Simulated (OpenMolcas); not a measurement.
**Eu²⁺ among point charges: CASSCF levels and susceptibility**

Aim: the splitting of the states of Eu²⁺ in the field of 6 point charges, its lowest levels with spin-orbit coupling and its magnetic susceptibility.

Method: state-averaged CASSCF, spin-orbit coupling by RASSI with atomic mean-field integrals. Code: OpenMolcas 26.06.

### 1 Starting point

```
Species                           : Eu²⁺ (europium, Z = 63, 61 electrons)
Basis                             : ANO-RCC-VDZP [7s6p4d2f1g], 68 functions
Scalar Hamiltonian                : DKH2, point nucleus
Inactive shells                   : 1s 2s 2p 3s 3p 3d 4s 4p 4d 5s 5p
Active space                      : 7 electrons in 7 orbitals (4f)
Some configurations of this space : 4f⁷
Orbitals                          : optimised for the highest spin of each parity, averaged over all roots
```

Outer shells as boxes (Hund's rule):

4f7
```
4f [↑ ][↑ ][↑ ][↑ ][↑ ][↑ ][↑ ]
```

The ion sits among 6 point charges of -1 e arranged as a trigonal antiprism (D3d), 2.37 Å from the ion, with a polar angle of 62.4° against the regular 54.74°.

Each step is its own input file, run in one work folder so that later steps find the files of earlier ones. Labels, J, g values, rates, χT and fits are worked out afterwards by a script from the matrices that RASSI stores. The input lists half of the charges; inversion (Group=XYZ) makes the rest.

### 2 Basis and integrals

Input file a.inp:

```
&GATEWAY
Coord
1

Eu 0.0 0.0 0.0
Basis=ANO-RCC-VDZP
Group=XYZ
NoMove
AngMom=0.0 0.0 0.0
AMFI
XField
3 Angstrom 0
0.000000 2.100276 1.098063 -1.000000
1.818892 -1.050138 1.098063 -1.000000
1.818892 1.050138 -1.098063 -1.000000
&SEWARD
```

Run with:

```sh
> OMP_NUM_THREADS=1 MOLCAS_MEM=2252 MOLCAS_PROJECT=a pymolcas a.inp > a.log
```

What it wrote:

```text
Basis set label: EU.ANO-RCC...7S6P4D2F1G.

      Electronic valence basis set:
      ------------------
      Associated Effective Charge  63.000000 au
      Associated Actual Charge     63.000000 au
      Nuclear Model: Point charge

      Shell  nPrim  nBasis  Cartesian Spherical Contaminant
         s      25       7        X
         p      22       6        X
         d      15       4                 X
         f      11       2                 X
         g       4       1                 X
                  Relativistic Douglas-Kroll-Hess integrals:
                    - DKH order of Hamiltonian: 2
                    - DKH order of Properties : 0
                  Atomic mean-field integrals
```

### 3 Reference wave functions, octets of odd parity, 1 root

Input file a.inp:

```
&RASSCF
FileOrb=start.orb
Symmetry=2
Spin=8
nActEl=7 0 0
Inactive=15 12
Ras2=0 7
CIRoot=1 1 1
SDav=1
CIMx=300
Iter=120 100
PrWF=0.3
OrbListing=Nothing
MaxOrb=0
>>> COPY $Project.JobIph JOB001
```

start.orb holds the contracted functions of the basis, ordered by shell, or the orbitals of the step before.

What it wrote (excerpt; [...] marks lines left out):

```text
[...]
      Number of active orbitals                  7
[...]
      Spin quantum number                      3.5
[...]
      Active orbitals                            0   7
[...]
      Number of CSFs                             1
      Number of root(s) required                 1
[...]
      Convergence after 10 iterations
[...]
      Natural orbitals and occupation numbers for root  1
      sym 2:   1.000000   1.000000   1.000000   1.000000   1.000000   1.000000   1.000000
::    RASSCF root number  1 Total energy: -10837.05280851
```

### 4 CASSCF: sextets of odd parity, 48 roots

Input file a.inp:

```
&RASSCF
FileOrb=start.orb
Symmetry=2
Spin=6
nActEl=7 0 0
Inactive=15 12
Ras2=0 7
CIRoot=48 48 1
SDav=48
CIMx=300
Iter=120 100
PrWF=0.3
OrbListing=Nothing
MaxOrb=0
CIOnly
>>> COPY $Project.JobIph JOB002
```

Run with:

```sh
> OMP_NUM_THREADS=1 MOLCAS_MEM=2252 MOLCAS_PROJECT=a pymolcas a.inp > a.log
```

What it wrote (excerpt; [...] marks lines left out):

```text
[...]
      Number of active orbitals                  7
[...]
      Spin quantum number                      2.5
[...]
      Active orbitals                            0   7
[...]
      Number of CSFs                            48
      Number of root(s) required                48
[...]
      Natural orbitals and occupation numbers for root  1
      sym 2:   0.963519   0.991209   1.026282   1.013877   1.031544   0.986811   0.986757
      Natural orbitals and occupation numbers for root  2
      sym 2:   0.964724   0.987497   1.031652   1.015622   1.025835   0.988002   0.986668
      Natural orbitals and occupation numbers for root  3
      sym 2:   0.959711   1.000688   0.999312   1.003523   0.999312   1.000688   1.036767
::    RASSCF root number  1 Total energy: -10836.88349047
::    RASSCF root number  2 Total energy: -10836.88349047
::    RASSCF root number  3 Total energy: -10836.88293787
[...]
::    RASSCF root number 27 Total energy: -10836.77932636
::    RASSCF root number 28 Total energy: -10836.77815549
::    RASSCF root number 29 Total energy: -10836.77815549
::    RASSCF root number 30 Total energy: -10836.77810425
```

CIOnly: the orbitals of an earlier block are kept, and only the CI is solved.

### 5 State interaction with spin-orbit coupling

Input file a.inp:

```
&RASSI
NrOfJobIphs=2 1 21
1
1 2 3 4 5 6 7 8 9 10 11 12 13 14 15 16 17 18 19 20 21
IphNames
JOB001
JOB002
EJob
SpinOrbit
DIPRint=1.0
SOCoupling=1000.0
Subsets=2
Property=9
'ANGMOM' 1 'ANGMOM' 2 'ANGMOM' 3 'MLTPL  1' 1 'MLTPL  1' 2 'MLTPL  1' 3
'AMFI' 1 'AMFI' 2 'AMFI' 3
SOProperty=3
'ANGMOM' 1 'ANGMOM' 2 'ANGMOM' 3
```

What it wrote:

```text
SPIN-FREE ENERGIES:
  (Shifted by EMIN (a.u.) =     -10837.0528085107)

 SF State       Relative EMIN(au)   Rel lowest level(eV)    D:o, cm**(-1)      L_eff

     1             0.0000000000        0.0000000000              0.0000         0.0
     2             0.1693180419        4.6073786360          37161.0148         1.0
     3             0.1693180419        4.6073786360          37161.0148         1.0
     4             0.1698706403        4.6224156051          37282.2962         1.0
     5             0.1809763330        4.9246168991          39719.7140         6.0
     6             0.1810030411        4.9253436620          39725.5757         6.0
     7             0.1810030411        4.9253436620          39725.5757         6.0
     8             0.1810777267        4.9273759611          39741.9673         6.0
     9             0.1810777267        4.9273759611          39741.9673         6.0
    10             0.1812089014        4.9309454068          39770.7568         6.0
    11             0.1812387481        4.9317575775          39777.3074         6.0
    12             0.1814530958        4.9375902760          39824.3513         6.0
    13             0.1814530958        4.9375902760          39824.3513         6.0
    14             0.1817040547        4.9444192156          39879.4304         6.0
    15             0.1817040547        4.9444192156          39879.4304         6.0
    16             0.1819029883        4.9498324733          39923.0913         6.0
    17             0.1819070703        4.9499435518          39923.9872         6.0
    18             0.2028642608        5.5202177553          44523.5588         2.0
    19             0.2028642608        5.5202177553          44523.5588         2.0
    20             0.2039823265        5.5506418729          44768.9459         2.0
    21             0.2039823265        5.5506418729          44768.9459         2.0
    22             0.2040589234        5.5527261819          44785.7570         2.0
     Dipole printing threshold changed to   1.00000000E+00
Eigenvalues of complex Hamiltonian:
   -----------------------------------
  (Shifted by EMIN (a.u.) =     -10837.0528085107)

 SO State       Relative EMIN(au)   Rel lowest level(eV)    D:o, cm**(-1)     J-value

     1            -0.0028849433        0.0000000000              0.0000         3.5
     2            -0.0028849433        0.0000000000              0.0000         3.5
     3            -0.0028828151        0.0000579115              0.4671         3.2
     4            -0.0028828151        0.0000579115              0.4671         3.2
     5            -0.0028785513        0.0001739373              1.4029         2.6
     6            -0.0028785513        0.0001739373              1.4029         2.6
     7            -0.0028721368        0.0003484842              2.8107         1.4
     8            -0.0028721368        0.0003484842              2.8107         1.4
     9             0.1653935043        4.5790898351          36932.8503         2.5
    10             0.1653935043        4.5790898351          36932.8503         2.5
    11             0.1655298264        4.5827993500          36962.7695         2.0
    12             0.1655298264        4.5827993500          36962.7695         2.0
    13             0.1664873571        4.6088550857          37172.9232         1.2
    14             0.1664873571        4.6088550857          37172.9232         1.2
    15             0.1673975605        4.6336229824          37372.6898         2.7
    16             0.1673975605        4.6336229824          37372.6898         2.7
    17             0.1674822492        4.6359274804          37391.2768         1.8
    18             0.1674822492        4.6359274804          37391.2768         1.8
    19             0.1682729023        4.6574422475          37564.8051         2.8
    20             0.1682729023        4.6574422475          37564.8051         2.8
    21             0.1684246454        4.6615713873          37598.1088         2.6
    22             0.1684246454        4.6615713873          37598.1088         2.6
    23             0.1684667630        4.6627174641          37607.3526         2.6
    24             0.1684667630        4.6627174641          37607.3526         2.6
    25             0.1690675162        4.6790647913          37739.2027         1.4
    26             0.1690675162        4.6790647913          37739.2027         1.4
    27             0.1808545393        4.9998060307          40326.1552         5.6
    28             0.1808545393        4.9998060307          40326.1552         5.6
    29             0.1808635243        5.0000505259          40328.1272         5.5
    30             0.1808635243        5.0000505259          40328.1272         5.5
    31             0.1808968539        5.0009574697          40335.4422         4.8
    32             0.1808968539        5.0009574697          40335.4422         4.8
    33             0.1809088115        5.0012828524          40338.0666         6.4
    34             0.1809088115        5.0012828524          40338.0666         6.4
    35             0.1809424371        5.0021978525          40345.4466         6.2
    36             0.1809424371        5.0021978525          40345.4466         6.2
    37             0.1809485925        5.0023653478          40346.7975         5.9
    38             0.1809485925        5.0023653478          40346.7975         5.9
    39             0.1809717578        5.0029957099          40351.8817         5.5
    40             0.1809717578        5.0029957099          40351.8817         5.5
    41             0.1809906549        5.0035099240          40356.0291         4.9
Weights of the five most important spin-orbit-free states for each spin-orbit state.

 SO State  Total energy (au)           Spin-free states, spin, and weights
 -------------------------------------------------------------------------------------------------------
    1        -0.002885       1 3.5  0.9834    4 2.5  0.0094    2 2.5  0.0036    3 2.5  0.0036   18 2.5  0.0000
    2        -0.002885       1 3.5  0.9834    4 2.5  0.0094    2 2.5  0.0036    3 2.5  0.0036   18 2.5  0.0000
    3        -0.002883       1 3.5  0.9834    4 2.5  0.0079    3 2.5  0.0043    2 2.5  0.0043   22 2.5  0.0000
    4        -0.002883       1 3.5  0.9834    4 2.5  0.0079    3 2.5  0.0043    2 2.5  0.0043   22 2.5  0.0000
    5        -0.002879       1 3.5  0.9835    2 2.5  0.0059    3 2.5  0.0059    4 2.5  0.0047   22 2.5  0.0000
    6        -0.002879       1 3.5  0.9835    3 2.5  0.0059    2 2.5  0.0059    4 2.5  0.0047   22 2.5  0.0000
    7        -0.002872       1 3.5  0.9835    2 2.5  0.0082    3 2.5  0.0082   21 2.5  0.0001   20 2.5  0.0001
    8        -0.002872       1 3.5  0.9835    3 2.5  0.0082    2 2.5  0.0082   21 2.5  0.0001   20 2.5  0.0001
    9         0.165394       2 2.5  0.4516    3 2.5  0.4516   19 2.5  0.0259   18 2.5  0.0259   22 2.5  0.0195
   10         0.165394       2 2.5  0.4516    3 2.5  0.4516   19 2.5  0.0259   18 2.5  0.0259   22 2.5  0.0195
   11         0.165530       3 2.5  0.4112    2 2.5  0.4112    4 2.5  0.0995   20 2.5  0.0278   21 2.5  0.0278
   12         0.165530       3 2.5  0.4112    2 2.5  0.4112    4 2.5  0.0995   20 2.5  0.0278   21 2.5  0.0278
```

These steps: 42 s of run time, 1 thread, shared host.

States without spin-orbit coupling:

```
state  degeneracy  E (cm-1)  free-ion L (%)
  8A1           1         0         S (100)
   6E           2     37161         P (100)
  6A2           1     37282         P (100)
  6A1           1     39720         I (100)
   6E           2     39726         I (100)
   6E           2     39742         I (100)
  6A2           1     39771         I (100)
  6A1           1     39777         I (100)
   6E           2     39824         I (100)
   6E           2     39879         I (100)
  6A1           1     39923         I (100)
  6A2           1     39924         I (100)
   6E           2     44524         D (100)
   6E           2     44769         D (100)
  6A1           1     44786         D (100)
```

With spin-orbit coupling:

```tsv
E (cm-1)	Degeneracy	Label	2S+1	J	abs mJ (%)	g
0.0	2	E1/2	8	3.50	1/2 (100)	2.00 7.99 7.99
0.5	2	E3/2	8	3.50	3/2 (100)	0.00 0.00 5.99
1.4	2	E1/2	8	3.50	5/2 (100)	0.00 0.00 9.99
2.8	2	E1/2	8	3.50	7/2 (100)	0.00 0.00 13.98
36933	2	E1/2	6	2.49	1/2 (100)	2.33 5.59 5.59
36963	2	E3/2	6	2.40	3/2 (100)	0.00 0.00 6.80
37173	2	E1/2	6	2.51	5/2 (100)	0.00 0.00 9.41
37373	2	E1/2	6	2.72	1/2 (100)	1.59 5.74 5.74
37391	2	E3/2	6	2.23	3/2 (100)	0.00 0.00 5.36
37565	2	E3/2	6	3.13	3/2 (100)	0.00 0.00 5.67
37598	2	E1/2	6	2.67	1/2 (95)	1.54 5.55 5.55
37607	2	E1/2	6	3.46	5/2 (95)	0.28 0.28 7.96
37739	2	E1/2	6	3.50	7/2 (100)	0.00 0.00 11.94
40326	2	E1/2	6	5.72	1/2 (91)	0.02 0.02 5.78
40328	2	E3/2	6	5.70	3/2 (97)	0.00 0.00 7.45
40335	2	E1/2	6	4.93	1/2 (90)	2.18 2.18 3.02
40338	2	E1/2	6	6.55	1/2 (86)	0.34 0.34 2.87
40345	2	E1/2	6	6.36	1/2 (86)	1.16 7.55 7.55
40347	2	E3/2	6	6.11	3/2 (96)	0.00 0.00 3.91
40352	2	E1/2	6	5.96	5/2 (70)	0.16 0.16 7.90
40356	2	E1/2	6	5.06	1/2 (75)	0.07 0.07 4.77
40358	2	E3/2	6	7.01	3/2 (93)	0.00 0.00 0.83
40361	2	E1/2	6	8.25	1/2 (81)	1.08 11.02 11.02
40366	2	E3/2	6	7.79	3/2 (94)	0.00 0.00 4.11
```

Principal g values are given for doublets only; a zero marks a field direction without first-order Zeeman splitting.

Powder χT (cm³ K/mol): 7.75 at 2 K, 7.84 at 5 K, 7.85 at 10 K, 7.86 at 20 K, 7.86 at 50 K, 7.86 at 100 K, 7.86 at 150 K, 7.86 at 200 K, 7.86 at 250 K, 7.86 at 300 K.

Stevens parameters of the J = 7/2 multiplet, 3 cm⁻¹ wide (cm⁻¹): B20 = 7.808e-02.

Orbitals of the lowest block (energies include the constant potential of the surroundings):

```
shell     space  energy (hartree)  mean occupation  ⟨r²⟩ (bohr²)
   1s  inactive        -1788.7852            2.000      0.000645
   2s  inactive         -297.4700            2.000        0.0106
   2p  inactive         -265.2965            6.000       0.00853
   3s  inactive          -66.5893            2.000        0.0706
   3p  inactive          -56.3026            6.000        0.0707
   3d  inactive          -42.2756           10.000        0.0598
   4s  inactive          -13.3270            2.000         0.363
   4p  inactive           -9.8357            6.000         0.409
   4d  inactive           -4.8000           10.000         0.502
   4f      RAS2                              7.000          1.02
   5s  inactive           -1.1445            2.000          2.25
   5p  inactive           -0.2210            6.000          3.06
```

### 6 Outcome

```
                 quantity                              value
                   method                             CASSCF
   spin-free ground state    8A1, 1-fold in its orbital part
             lowest level  2-fold E1/2, g = 2.00, 7.99, 7.99
               next level                           0.5 cm⁻¹
              χT at 300 K                     7.86 cm³ K/mol
effective moment at 300 K                            7.93 μB
```

The spin-free ground state (8A1) comes to 100 % from free-ion S terms and keeps the highest spin of the shell. The sextets rest on orbitals optimised for another spin in at least one step, which raises them against the optimised states. Not all states of the active space went into the spin-orbit step. Terms of lower spin are left out of the spin-orbit mixing, so the small splitting that they give the half-filled shell's ground term is missing or unsound. High states of lower spin are left out of the spin-orbit mixing, and CASSCF puts spin-flip levels too high. This is an electrostatic model: the charges have no orbitals.

Timing: the OpenMolcas run behind this took 42 s of wall time on one thread (processor not recorded).
